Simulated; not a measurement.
# MgBr2: a trial structure relaxed, part 2 of 3

Where does MgBr2 go from the start given, cadmium chloride type (R-3m, No. 166)?

DFT PBE, scalar-relativistic, plane waves, PAW. Earlier steps stand in the parts before.

## Step 4: Full relaxation (candidate A)

The input, input.yaml:

```yaml
crystal:
  lattice:
    - [1.9427903148, 1.1216705112, 6.9089603547]
    - [-1.9427903148, 1.1216705112, 6.9089603547]
    - [0.0, -2.2433410225, 6.9089603547]
  atoms:
    - { symbol: Mg, position: [0.0, 0.0, 0.0] }
    - { symbol: Br, position: [0.7391971266, 0.7391971266, 0.7391971266] }
    - { symbol: Br, position: [0.2608028734, 0.2608028734, 0.2608028734] }
basis:
  ecutwfc: 420
kpoints:
  mp_grid: { grid: [6, 6, 6] }
hamiltonian:
  xc: pbe
scf:
  occupations: { method: gaussian, width: 0.02 }
output:
  forces: true
  stress: true
  eigenvalues: true
relax:
  adjacent_minimum: "off"
  f_tol: 0.01
  max_steps: 80
  cell: { stress_tol: 0.05 }
```

The run is started by

```sh
$ dft run input.yaml --threads 1 --pin off --max-ram 2560MiB --backend cpu --events-out ev --progress --plain --runs-dir out
```

The program printed:

```text
Warning: RAYON_NUM_THREADS=1 ignored (pool sized by the plan → 1); use --threads N
basis.fft_grid_basis auto: the FFT boxes are laid along the combinations [[1, 0, -1], [0, 1, -1], [0, 0, 1]] of the cell's own vectors, 3.886, 3.886 and 7.264 Å long. The dense box has 27×27×50 points. Along the cell's own vectors, as sized, it would have 50×50×50, 3.43 times as many. Of the 12 symmetry operations that the crystal satisfies within crystal.symmetry.tolerance (time reversal apart; of a slab, those that keep its plane) the dense box along the cell's own vectors carries 12, and the one as laid loses 8 of those. basis.fft_grid_basis: typed keeps the cell's own vectors: state it where this run's energies or levels are differenced outside the engine with another run's, or held beside a run that keeps those vectors.
Engine: dft, x86_64-unknown-linux-gnu
Pseudopotentials: kind: paw
Pseudopotential: Mg, paw, valence charge 10, recommended cutoff 420 eV (normal), Mg.paw
Pseudopotential: Br, paw, valence charge 7, recommended cutoff 420 eV (normal), Br.paw
Functional definition: PBE
  parameter kappa = 0.804
  parameter beta = 0.06672455060314922
  exchange = pbe_x(kappa = kappa, mu = beta*pi^2/3)
  correlation = pbe_c(beta = beta)
Crystal: 3 atoms, lattice volume = 90.335 Å³
Basis set: ecut = 420 eV, 1769 PW (Γ), FFT grids on a1−a3, a2−a3, a3, exchange–correlation on 54×54×100 points (8 copies of the dense FFT grid, shifted against one another)
Bands: 16, of which v1, the nominal top of the filled ones, is band 12 counted from 1 (11 counted from 0)
Symmetry: 12 space group operations
Space group: R-3m (ITA 166), of the structure as read, at distance tolerance 4.5e-5 Å
k-points: 32 of 216
Non-local potential: Mg, projectors of the file, l = 0: 3, l = 1: 2, l = 2: 1
Non-local potential: Br, projectors of the file, l = 0: 2, l = 1: 2, l = 2: 2
PAW form: soft (Blöchl's): semilocal exchange-correlation on the pseudo side does not see the compensation charge
PAW one-centre angular grid: Mg, 110 points (default); XC on 64 Gauss nodes
PAW one-centre angular grid: Br, 110 points (default); XC on 64 Gauss nodes
Initial density: superposition of atomic densities (neutral atoms: chi_scale 0, normalization atom), corrected by the library's trained network
Initial wavefunctions: pseudopotential atomic-orbital guess
Functional: x = pbe(κ = 0.804, μ = 0.2195149727645171), c = pbe(β = 0.06672455060314922)
SCF iter   1: F=—  HF=-7494.690428 eV  |F-HF|=—  |Δ(HF+E_count)|=         —  Δρ=5.33e-4  dr2=2.00e-4  ethr=1.77e-3  ⟨swp⟩=8.5  Hψ=3159  notcnv=0
preconditioner: auto → none  [insulator: Δε(μ)=4.439 eV  Ē_g=11.710 eV  σ=0.020 eV  W_gap=1.00  n_scr=16 (ndim 8)  ℏωp=15.6 eV  f_vac=0.145  D(μ)=0.00/eV (n_scr^D=0)  ε∞_Penn≈2.8]
SCF iter   2: F=—  HF=-7494.690440 eV  |F-HF|=—  |Δ(HF+E_count)|=   1.23e-5  Δρ=2.84e-4  dr2=5.76e-5  ethr=8.32e-7  ⟨swp⟩=3.2  Hψ=1490  notcnv=0
SCF iter   3: F=—  HF=-7494.690480 eV  |F-HF|=—  |Δ(HF+E_count)|=   4.01e-5  Δρ=1.28e-4  dr2=3.92e-5  ethr=2.40e-7  ⟨swp⟩=2.0  Hψ=797  notcnv=0
SCF iter   4: F=—  HF=-7494.690472 eV  |F-HF|=—  |Δ(HF+E_count)|=   8.45e-6  Δρ=4.71e-5  dr2=1.52e-6  ethr=1.63e-7  ⟨swp⟩=2.0  Hψ=676  notcnv=0
SCF iter   5: F=—  HF=-7494.690473 eV  |F-HF|=—  |Δ(HF+E_count)|=   1.20e-6  Δρ=2.16e-5  dr2=4.46e-7  ethr=6.34e-9  ⟨swp⟩=2.0  Hψ=768  notcnv=0
SCF iter   6: F=-7494.690473 eV  HF=-7494.690473 eV  |F-HF|=4.71e-9  |Δ(HF+E_count)|=   1.77e-7  Δρ=3.87e-6  dr2=1.33e-8  ethr=4.17e-10  ⟨swp⟩=3.8  Hψ=2106  notcnv=0
SCF 1 converged in 6 iterations: F = -7494.690473 eV  dr2 = 1.33e-8
relax step   1: F+E_penalty+E_count = -7494.69047326 eV  Δ(F+E_penalty+E_count) = +0.000e0 eV  max|allowed force component| = 3.357e-3 eV/Å  Δτ_max = 0.0000 Å  P = +0.080 GPa  Ω = 90.335 Å³  (6 SCF iters, dr2 threshold 1.00e-7 eV, accepted)
Crystal: 3 atoms, lattice volume = 90.781 Å³
Basis set: ecut = 420 eV, 1781 PW (Γ), FFT grids on a1−a3, a2−a3, a3, exchange–correlation on 54×54×100 points (8 copies of the dense FFT grid, shifted against one another)
Initial density: handed on by an earlier stage of this run
Initial wavefunctions: those handed on with the density
iter 1 solved again at ethr=5.99e-7 eV; its pass at ethr=3.10e-3 eV (dr2=1.44e-4 eV) is discarded
SCF iter   1: F=—  HF=-7494.690889 eV  |F-HF|=—  |Δ(HF+E_count)|=         —  Δρ=2.26e-4  dr2=1.37e-4  ethr=5.99e-7  ⟨swp⟩=3.0  Hψ=3593  notcnv=0
preconditioner: auto → none  [insulator: Δε(μ)=4.446 eV  Ē_g=11.711 eV  σ=0.020 eV  W_gap=1.00  n_scr=16 (ndim 8)  ℏωp=15.6 eV  f_vac=0.149  D(μ)=0.00/eV (n_scr^D=0)  ε∞_Penn≈2.8]
SCF iter   2: F=—  HF=-7494.690860 eV  |F-HF|=—  |Δ(HF+E_count)|=   2.90e-5  Δρ=1.35e-4  dr2=3.56e-5  ethr=5.69e-7  ⟨swp⟩=2.0  Hψ=689  notcnv=0
SCF iter   3: F=—  HF=-7494.690836 eV  |F-HF|=—  |Δ(HF+E_count)|=   2.41e-5  Δρ=6.73e-5  dr2=2.35e-6  ethr=1.48e-7  ⟨swp⟩=2.0  Hψ=677  notcnv=0
SCF iter   4: F=-7494.690837 eV  HF=-7494.690837 eV  |F-HF|=5.45e-8  |Δ(HF+E_count)|=   6.89e-7  Δρ=1.24e-5  dr2=7.14e-8  ethr=3.40e-10  ⟨swp⟩=4.8  Hψ=2799  notcnv=0
SCF 2 converged in 4 iterations: F = -7494.690837 eV  dr2 = 7.14e-8
relax step   2: F+E_penalty+E_count = -7494.69083692 eV  Δ(F+E_penalty+E_count) = -3.637e-4 eV  max|allowed force component| = 1.632e-3 eV/Å  Δτ_max = 0.0059 Å  P = +0.042 GPa  Ω = 90.781 Å³  energy of the carried Pulay correction = -2.441e-5 eV  (4 SCF iters, dr2 threshold 8.16e-8 eV, accepted)
Crystal: 3 atoms, lattice volume = 93.444 Å³
Basis set: ecut = 420 eV, 1847 PW (Γ), FFT grids on a1−a3, a2−a3, a3, exchange–correlation on 54×54×100 points (8 copies of the dense FFT grid, shifted against one another)
iter 1 solved again at ethr=2.25e-5 eV; its pass at ethr=3.10e-3 eV (dr2=5.40e-3 eV) is discarded
SCF iter   1: F=—  HF=-7494.693392 eV  |F-HF|=—  |Δ(HF+E_count)|=         —  Δρ=1.45e-3  dr2=5.15e-3  ethr=2.25e-5  ⟨swp⟩=2.2  Hψ=3931  notcnv=0
preconditioner: auto → none  [insulator: Δε(μ)=4.466 eV  Ē_g=11.693 eV  σ=0.020 eV  W_gap=1.00  n_scr=16 (ndim 8)  ℏωp=15.4 eV  f_vac=0.176  D(μ)=0.00/eV (n_scr^D=0)  ε∞_Penn≈2.7]
SCF iter   2: F=—  HF=-7494.692272 eV  |F-HF|=—  |Δ(HF+E_count)|=   1.12e-3  Δρ=8.50e-4  dr2=1.35e-3  ethr=2.15e-5  ⟨swp⟩=2.6  Hψ=846  notcnv=0
SCF iter   3: F=—  HF=-7494.691985 eV  |F-HF|=—  |Δ(HF+E_count)|=   2.87e-4  Δρ=4.40e-4  dr2=1.05e-4  ethr=5.64e-6  ⟨swp⟩=2.0  Hψ=796  notcnv=0
SCF iter   4: F=—  HF=-7494.692012 eV  |F-HF|=—  |Δ(HF+E_count)|=   2.70e-5  Δρ=8.21e-5  dr2=3.29e-6  ethr=4.36e-7  ⟨swp⟩=2.7  Hψ=923  notcnv=0
SCF iter   5: F=—  HF=-7494.692024 eV  |F-HF|=—  |Δ(HF+E_count)|=   1.16e-5  Δρ=9.49e-6  dr2=7.03e-8  ethr=1.37e-8  ⟨swp⟩=2.0  Hψ=699  notcnv=0
SCF iter   6: F=-7494.692024 eV  HF=-7494.692024 eV  |F-HF|=4.33e-9  |Δ(HF+E_count)|=   4.16e-8  Δρ=2.20e-6  dr2=3.67e-9  ethr=1.83e-10  ⟨swp⟩=6.2  Hψ=2599  notcnv=0
SCF 3 converged in 6 iterations: F = -7494.692024 eV  dr2 = 3.67e-9
relax step   3: F+E_penalty+E_count = -7494.69202358 eV  Δ(F+E_penalty+E_count) = -1.187e-3 eV  max|allowed force component| = 1.621e-2 eV/Å  Δτ_max = 0.0437 Å  P = +0.029 GPa  Ω = 93.444 Å³  energy of the carried Pulay correction = -1.679e-4 eV  (6 SCF iters, dr2 threshold 4.39e-8 eV, accepted)
Crystal: 3 atoms, lattice volume = 94.461 Å³
Basis set: ecut = 420 eV, 1849 PW (Γ), FFT grids on a1−a3, a2−a3, a3, exchange–correlation on 54×54×100 points (8 copies of the dense FFT grid, shifted against one another)
iter 1 solved again at ethr=2.13e-6 eV; its pass at ethr=3.10e-3 eV (dr2=5.11e-4 eV) is discarded
SCF iter   1: F=—  HF=-7494.692212 eV  |F-HF|=—  |Δ(HF+E_count)|=         —  Δρ=5.68e-4  dr2=4.92e-4  ethr=2.13e-6  ⟨swp⟩=3.2  Hψ=4048  notcnv=0
preconditioner: auto → none  [insulator: Δε(μ)=4.462 eV  Ē_g=11.676 eV  σ=0.020 eV  W_gap=1.00  n_scr=16 (ndim 8)  ℏωp=15.3 eV  f_vac=0.182  D(μ)=0.00/eV (n_scr^D=0)  ε∞_Penn≈2.7]
SCF iter   2: F=—  HF=-7494.692158 eV  |F-HF|=—  |Δ(HF+E_count)|=   5.41e-5  Δρ=3.23e-4  dr2=1.32e-4  ethr=2.05e-6  ⟨swp⟩=2.0  Hψ=805  notcnv=0
SCF iter   3: F=—  HF=-7494.692145 eV  |F-HF|=—  |Δ(HF+E_count)|=   1.28e-5  Δρ=1.82e-4  dr2=1.49e-5  ethr=5.50e-7  ⟨swp⟩=2.0  Hψ=679  notcnv=0
SCF iter   4: F=—  HF=-7494.692175 eV  |F-HF|=—  |Δ(HF+E_count)|=   2.93e-5  Δρ=4.06e-5  dr2=7.82e-7  ethr=6.21e-8  ⟨swp⟩=2.5  Hψ=832  notcnv=0
SCF iter   5: F=-7494.692175 eV  HF=-7494.692175 eV  |F-HF|=1.37e-8  |Δ(HF+E_count)|=   8.86e-7  Δρ=4.22e-6  dr2=1.21e-8  ethr=1.57e-10  ⟨swp⟩=4.2  Hψ=2400  notcnv=0
SCF 4 converged in 5 iterations: F = -7494.692175 eV  dr2 = 1.21e-8
relax step   4: F+E_penalty+E_count = -7494.69217548 eV  Δ(F+E_penalty+E_count) = -1.519e-4 eV  max|allowed force component| = 1.915e-2 eV/Å  Δτ_max = 0.0124 Å  P = -0.025 GPa  Ω = 94.461 Å³  energy of the carried Pulay correction = -2.218e-4 eV  (5 SCF iters, dr2 threshold 3.77e-8 eV, accepted)
Crystal: 3 atoms, lattice volume = 94.860 Å³
Basis set: ecut = 420 eV, 1879 PW (Γ), FFT grids on a1−a3, a2−a3, a3, exchange–correlation on 54×54×100 points (8 copies of the dense FFT grid, shifted against one another)
iter 1 solved again at ethr=6.94e-7 eV; its pass at ethr=3.10e-3 eV (dr2=1.67e-4 eV) is discarded
SCF iter   1: F=—  HF=-7494.692284 eV  |F-HF|=—  |Δ(HF+E_count)|=         —  Δρ=2.49e-4  dr2=1.65e-4  ethr=6.94e-7  ⟨swp⟩=3.0  Hψ=3474  notcnv=0
preconditioner: auto → none  [insulator: Δε(μ)=4.470 eV  Ē_g=11.677 eV  σ=0.020 eV  W_gap=1.00  n_scr=16 (ndim 8)  ℏωp=15.3 eV  f_vac=0.186  D(μ)=0.00/eV (n_scr^D=0)  ε∞_Penn≈2.7]
SCF iter   2: F=—  HF=-7494.692245 eV  |F-HF|=—  |Δ(HF+E_count)|=   3.85e-5  Δρ=1.40e-4  dr2=4.42e-5  ethr=6.86e-7  ⟨swp⟩=2.0  Hψ=699  notcnv=0
SCF iter   3: F=—  HF=-7494.692253 eV  |F-HF|=—  |Δ(HF+E_count)|=   8.05e-6  Δρ=6.89e-5  dr2=3.19e-6  ethr=1.84e-7  ⟨swp⟩=2.0  Hψ=688  notcnv=0
SCF iter   4: F=—  HF=-7494.692253 eV  |F-HF|=—  |Δ(HF+E_count)|=   2.51e-7  Δρ=1.21e-5  dr2=7.48e-8  ethr=1.33e-8  ⟨swp⟩=2.1  Hψ=761  notcnv=0
SCF iter   5: F=-7494.692253 eV  HF=-7494.692253 eV  |F-HF|=5.80e-10  |Δ(HF+E_count)|=   2.80e-8  Δρ=1.58e-6  dr2=1.33e-9  ethr=9.55e-11  ⟨swp⟩=5.9  Hψ=2289  notcnv=0
SCF 5 converged in 5 iterations: F = -7494.692253 eV  dr2 = 1.33e-9
relax step   5: F+E_penalty+E_count = -7494.69225337 eV  Δ(F+E_penalty+E_count) = -7.789e-5 eV  max|allowed force component| = 1.845e-4 eV/Å  Δτ_max = 0.0081 Å  P = +0.007 GPa  Ω = 94.860 Å³  energy of the carried Pulay correction = -2.426e-4 eV  (5 SCF iters, dr2 threshold 2.29e-8 eV, accepted)
Basis set: ecut = 420 eV, 1879 PW (Γ), FFT grids on a1−a3, a2−a3, a3, exchange–correlation on 54×54×108 points (8 copies of the dense FFT grid, shifted against one another)
Initial wavefunctions: pseudopotential atomic-orbital guess (no wavefunctions were taken with the density)
iter 1 solved again at ethr=9.49e-7 eV; its pass at ethr=3.10e-3 eV (dr2=2.28e-4 eV) is discarded
SCF iter   1: F=—  HF=-7494.692384 eV  |F-HF|=—  |Δ(HF+E_count)|=         —  Δρ=4.18e-5  dr2=1.02e-7  ethr=9.49e-7  ⟨swp⟩=3.4  Hψ=4565  notcnv=0
eigensolver tolerance schedule: the retry pair's looser diagonalisation over-reported the residual by 2239.59 of it (diagonalisation noise at 2.18 of the residual, at the tolerance the schedule requests for it); recorded, not acted on — ethr = c·dr2/N_el stays at c = 1.0e-1
preconditioner: auto → none  [insulator: Δε(μ)=4.471 eV  Ē_g=11.677 eV  σ=0.020 eV  W_gap=1.00  n_scr=16 (ndim 8)  ℏωp=15.3 eV  f_vac=0.185  D(μ)=0.00/eV (n_scr^D=0)  ε∞_Penn≈2.7]
SCF iter   2: F=—  HF=-7494.692427 eV  |F-HF|=—  |Δ(HF+E_count)|=   4.24e-5  Δρ=2.13e-5  dr2=2.72e-8  ethr=4.23e-10  ⟨swp⟩=3.1  Hψ=1082  notcnv=0
SCF iter   3: F=—  HF=-7494.692447 eV  |F-HF|=—  |Δ(HF+E_count)|=   2.01e-5  Δρ=2.63e-6  dr2=1.39e-8  ethr=1.13e-10  ⟨swp⟩=2.1  Hψ=770  notcnv=0
SCF iter   4: F=—  HF=-7494.692447 eV  |F-HF|=—  |Δ(HF+E_count)|=   1.64e-7  Δρ=4.89e-7  dr2=1.04e-10  ethr=5.81e-11  ⟨swp⟩=2.0  Hψ=683  notcnv=0
SCF iter   5: F=-7494.692447 eV  HF=-7494.692447 eV  |F-HF|=7.46e-11  |Δ(HF+E_count)|=   1.36e-9  Δρ=2.10e-7  dr2=1.19e-11  ethr=1.00e-12  ⟨swp⟩=7.0  Hψ=2585  notcnv=0
SCF 6 converged in 5 iterations: F = -7494.692447 eV  dr2 = 1.19e-11
relax step   6: F+E_penalty+E_count = -7494.69244689 eV  Δ(F+E_penalty+E_count) = -1.935e-4 eV  max|allowed force component| = 6.780e-5 eV/Å  Δτ_max = 0.0000 Å  P = +0.005 GPa  Ω = 94.860 Å³  stress off target by 6.06e-3 GPa  SCF on the basis re-selected at this cell (its energy is not comparable with the rows above)  (5 SCF iters)
basis re-selected at this cell: Δ(F+E_penalty+E_count) = -1.935e-4 eV, ΔP = -0.002 GPa vs the last step (what re-selecting the basis moved, of the pressure what is left beyond the Pulay correction that the steps carried, after the strain that the cell walked since its last selection, with what the two solves' SCF thresholds leave and, on support functions, any second-order correction that the steps lacked; it is no measure of the basis error at this ecutwfc). The dense FFT grid was sized anew with the basis: this SCF ran on 27×27×54 points, the steps before it on 27×27×50, so part of this shift can come from that change (see relax.cell in the input reference). This SCF's stress stands 6.06e-3 GPa from its target on what of the cell is left free (relax.cell.stress_tol is 5.00e-2 GPa) and its largest allowed force component is 6.78e-5 eV/Å (relax.f_tol is 1.00e-2 eV/Å): within both
SCF converged after 5 iterations
Free energy (F): -7494.692447 eV
Harris-Foulkes:  -7494.692447 eV  (|F-HF|=7.46e-11)
Internal energy: -7494.692447 eV  (E = F + TS)
E sigma→0 (E₀):  -7494.692447 eV
Fermi energy:    3.173305 eV
--- Per-component energies (eV) ---
  E_band       = -439.480130
  E_kinetic    = 343.263401
  E_local      = -2791.096127  (includes V_loc(G=0)·N_el)
  E_nonlocal   = 235.970736
  E_hartree    = 1034.970434
  E_xc         = -558.444312
  E_vxc        = -245.107588  (∫ρ·V_xc dr)
  E_paw        = -4786.292939  (= ΣΔE_a)
  E_vpaw       = -52.451399  (= ΣTr[D̂ρ^β])
  E_aug_tail   = -0.000005  (compensation charges beyond the density's cutoff)
  E_ewald      = -973.063634
  E_smearing   = -0.000000  (= −TS)
  E_closure    = 0.000000  (closes the sum)
  Σ components = -7494.692447   (vs F -7494.692447, Δ=0.00e0)
--- Forces (eV/Å), atoms counted from 1 ---
  atom   1  Mg     0.00000000     0.00000000    -0.00000000
  atom   2  Br     0.00000000    -0.00000000     0.00006780
  atom   3  Br     0.00000000     0.00000000    -0.00006780
  max |Σ_I F_I| component: 1.07e-31 eV/Å
--- Stress (GPa, compression-positive) ---
        0.006061       0.000000      -0.000000
        0.000000       0.006061       0.000000
       -0.000000       0.000000       0.002151
  P = ⅓ Tr σ = 0.0048 GPa (0.048 kbar)
--- Band table (eV; the first three rows and the last of 32) ---
  k-point 0: bands = ["-73.2988", "-40.0546", "-40.0504", "-40.0504", "-12.5426", "-12.0289", "-1.8735", "0.6109", "0.6109", "0.7575", "0.9377", "0.9377", "5.4088", "7.0248", "9.6208", "9.7904"]
  k-point 1: bands = ["-73.2988", "-40.0545", "-40.0510", "-40.0506", "-12.4273", "-11.9731", "-1.7500", "-0.2305", "0.2342", "0.3932", "0.7933", "0.8506", "6.3371", "7.8590", "8.7062", "9.9252"]
  k-point 2: bands = ["-73.2987", "-40.0543", "-40.0523", "-40.0509", "-12.1627", "-11.8751", "-1.8471", "-1.2893", "-0.3847", "0.0443", "0.6027", "0.6440", "6.8153", "7.8933", "9.0331", "9.6960"]
  k-point 31: bands = ["-73.2988", "-40.0546", "-40.0504", "-40.0504", "-12.5253", "-12.0507", "-1.6596", "0.3081", "0.6216", "0.6216", "0.9247", "0.9247", "6.1463", "6.9336", "9.1701", "9.8384"]
--- Relaxed structure (5 steps of the walk, 5 accepted, 1 SCFs on fresh bases) ---
  F+E_penalty+E_count = -7494.69244689 eV   max|allowed force component| = 6.780e-5 eV/Å   (the final SCF, on the basis selected at the relaxed cell)
  cell:  # Å, volume = 94.8596 Å³
    - [1.9416434207934692, 1.1210083516478528, 7.263594340647282]
    - [-1.9416434207934692, 1.1210083516478528, 7.263594340647282]
    - [4.557460454425717e-33, -2.2420167033482716, 7.263594340639169]
  atoms:
    - { symbol: Mg, position: [-1.0941254913652155e-30, -1.0938996903410156e-30, 2.1880269239480878e-30] }
    - { symbol: Br, position: [0.7358167129125572, 0.7358167129125572, 0.735816712912557] }
    - { symbol: Br, position: [0.2641832870874429, 0.2641832870874429, 0.2641832870874428] }
```

Wall time 16 s (1 thread of Intel Xeon Platinum 8259CL at 2.50GHz (Skylake/Cascade Lake), shared host); peak memory 0.42 GiB.

Step by step:

```
step  energy from step 1 (eV/cell)  largest force component (eV/Å)  pressure (GPa)  volume (Å³)
   1                        0.0000                          0.0034            0.08        90.33
   2                       -0.0004                          0.0016            0.04        90.78
   3                       -0.0016                          0.0162            0.03        93.44
   4                       -0.0017                          0.0192           -0.03        94.46
   5                       -0.0018                          0.0002            0.01        94.86
   6                       -0.0020                          0.0001            0.00        94.86
```

Step 1 is the start. Step 6 repeats the geometry before it on a plane-wave basis chosen anew for that cell, so its energy need not be comparable with the rows above.

Lengths and angles in the start's conventional setting:

|  | before | after | change |
| --- | --- | --- | --- |
| a (Å) | 3.886 | 3.883 | -0.1 % |
| b (Å) | 3.886 | 3.883 | -0.1 % |
| c (Å) | 20.727 | 21.791 | +5.1 % |
| volume (Å³/atom) | 30.11 | 31.62 | +5.0 % |
| shortest distance (Å) | 2.700 | 2.701 | 0.0 % |
| space group (0.01 Å) | R-3m | R-3m | same |

The run keeps the 12 symmetry operations of the start, so it could not have lowered the symmetry.

## Step 5: Changed: accuracy high, ecutwfc left out

The input, input.yaml:

```yaml
crystal:
  lattice:
    - [1.9416434208, 1.1210083516, 7.2635943406]
    - [-1.9416434208, 1.1210083516, 7.2635943406]
    - [0.0, -2.2420167033, 7.2635943406]
  atoms:
    - { symbol: Mg, position: [0.0, 0.0, 0.0] }
    - { symbol: Br, position: [0.7358167129, 0.7358167129, 0.7358167129] }
    - { symbol: Br, position: [0.2641832871, 0.2641832871, 0.2641832871] }
kpoints:
  mp_grid: { grid: [6, 6, 6] }
hamiltonian:
  xc: pbe
scf:
  occupations: { method: gaussian, width: 0.02 }
output:
  forces: true
  eigenvalues: true
  stress: true
accuracy: high
```

The run is started by

```sh
$ dft run input.yaml --threads 1 --pin off --max-ram 2560MiB --backend cpu --events-out ev --progress --plain --runs-dir out
```

The program printed, shortened:

```text
Warning: RAYON_NUM_THREADS=1 ignored (pool sized by the plan → 1); use --threads N
[...]
[... 4 set-up lines as earlier in the session ...]
[...]
Crystal: 3 atoms, lattice volume = 94.860 Å³
[...]
  atom   3  Br     0.00000000     0.00000000    -0.00006723
[...]
--- Stress (GPa, compression-positive) ---
        0.006068       0.000000       0.000000
        0.000000       0.006068       0.000000
        0.000000       0.000000       0.002153
  P = ⅓ Tr σ = 0.0048 GPa (0.048 kbar)
--- Band table (eV; the first three rows and the last of 32) ---
  k-point 0: bands = ["-73.2988", "-40.0546", "-40.0504", "-40.0504", "-12.5426", "-12.0289", "-1.8735", "0.6109", "0.6109", "0.7575", "0.9377", "0.9377", "5.4088", "7.0248", "9.6208", "9.7904"]
[...]
```

Wall time 3.4 s (1 thread of Intel Xeon Platinum 8259CL at 2.50GHz (Skylake/Cascade Lake), shared host); peak memory 0.42 GiB.

| run | ending | energy change | pressure (GPa) | gap (eV) | force (eV/Å) | cycles | time |
| --- | --- | --- | --- | --- | --- | --- | --- |
| step 4 | converged | 0 | 0.0 | 4.47 | 0.00 | - | 16 s |
| variant | converged | 0.0 meV/atom | 0.0 | 4.47 | 0.00 | 8 | 3.4 s |

The changed input (accuracy level) leaves the energy the same to the digits printed.

## Step 6: Reference for the rattle test (candidate A)

The input, input.yaml:

```yaml
crystal:
  lattice:
    - [1.9416434208, -3.363025055, 0.0]
    - [-5.8249302624, -3.363025055, 0.0]
    - [0.0, 2.2420167033, -7.2635943406]
  atoms:
    - { symbol: Mg, position: [0.5, 0.5, 0.0] }
    - { symbol: Mg, position: [0.0, 0.0, 1.0] }
    - { symbol: Br, position: [0.8962749306, 0.6320916435, 0.7925498613] }
    - { symbol: Br, position: [0.3962749306, 0.1320916435, 0.7925498613] }
    - { symbol: Br, position: [0.6037250694, 0.8679083565, 0.2074501387] }
    - { symbol: Br, position: [0.1037250694, 0.3679083565, 0.2074501387] }
basis:
  ecutwfc: 420
kpoints:
  mp_grid: { grid: [6, 4, 6] }
hamiltonian:
  xc: pbe
scf:
  occupations: { method: gaussian, width: 0.1 }
output:
  forces: true
  stress: true
  eigenvalues: true
```

The run is started by

```sh
$ dft run input.yaml --threads 1 --pin off --max-ram 2560MiB --backend cpu --events-out ev --progress --plain --runs-dir out
```

The program printed, shortened:

```text
[...]
SCF converged after 6 iterations
Free energy (F): -14989.385354 eV
[...]
E sigma→0 (E₀):  -14989.385354 eV
Fermi energy:    3.174396 eV
[...]
--- Forces (eV/Å), atoms counted from 1 ---
  atom   1  Mg     0.00000000     0.00000000     0.00000000
  atom   2  Mg     0.00000000     0.00000000    -0.00000000
  atom   3  Br    -0.00004416    -0.00002549     0.00021429
  atom   4  Br    -0.00004416    -0.00002549     0.00021429
  atom   5  Br     0.00004416     0.00002549    -0.00021429
  atom   6  Br     0.00004416     0.00002549    -0.00021429
[...]
--- Stress (GPa, compression-positive) ---
        0.002209      -0.001864      -0.000233
       -0.001864       0.004360      -0.000134
       -0.000233      -0.000134       0.003001
  P = ⅓ Tr σ = 0.0032 GPa (0.032 kbar)
--- Band table (eV; the first three rows and the last of 47) ---
[...]
```

Wall time 13 s (1 thread of Intel Xeon Platinum 8259CL at 2.50GHz (Skylake/Cascade Lake), shared host); peak memory 0.56 GiB.

The cell is 2 times the relaxed one, so that distortions of longer period can show.

(Continued in part 3 of 3.)
